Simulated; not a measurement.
# ZrMoC2 under changes of volume

One of the cells (11.655 Å³/atom); the others are scaled copies at fixed shape and fractional positions:

```
Mo Zr C
1.0
     1.60072    0.92418    5.25235
    -1.60072    0.92418    5.25235
     0.00000   -1.84835    5.25235
Mo Zr C
1 1 2
Cartesian
  0.0000 0.0000 0.0000
  0.0000 0.0000 7.8785
  0.0000 0.0000 11.7289
  0.0000 0.0000 4.0281
```

The cell comes from a database or a generator and needn't be the stable form of this composition.

- Program: an electronic-structure code
- Functional: PBEsol
- Potentials or basis: built-in PAW
- Cutoff: 420 eV (not typed: the program's choice for these potentials)
- k mesh: 10 × 10 × 10
- Occupations: fermi-dirac, width 0.05 eV
- Spin: no spin polarisation

```tsv
volume (Å³/atom)	energy over the lowest point (meV/atom)	pressure (GPa)	largest force (eV/Å)
10.956	?	?	?
11.189	0.00	1.6	0.120
11.422	2.07	-4.4	0.104
11.655	12.41	-9.7	0.090
11.888	30.18	-14.6	0.077
12.121	54.62	-18.9	0.066
12.354	85.04	-22.8	0.055
```

Task: What does the run at 10.956 Å³/atom give?

Result: Energy over the lowest point 7.14 meV/atom; pressure 8.3 GPa; largest force 0.137 eV/Å.

Worked out: A Birch-Murnaghan fit of order 3 (a polynomial in V^(-2/3)) to the other rows has its minimum at 11.25 Å³/atom with B0 = V·E''(V) = 297 GPa and B' = 4.2 at fixed shape and positions, which overstates the stiffness. It gives 7.16 meV/atom at 10.956 Å³/atom, against the run's 7.14, and -dE/dV = 8.3 GPa, against 8.3.

Energies are extrapolated to zero smearing.

Caveats: the PAW data sets come from PBE, with cores solved anew for the run's functional, which leaves a small shift of forces and pressure.

Time and hardware: 7 timed runs behind this (PBEsol single point; inputs of 4 atoms) took 3.6 to 5.3 s of wall time each (median 3.7 s), on one thread of Intel Xeon at 2.3 GHz. Launch command: `dft run input.yaml --threads 1 --pin off --max-ram 3584MiB --backend cpu --events-out ev --progress --plain --runs-dir out`. The hosts were shared with other jobs. The program was a development build.
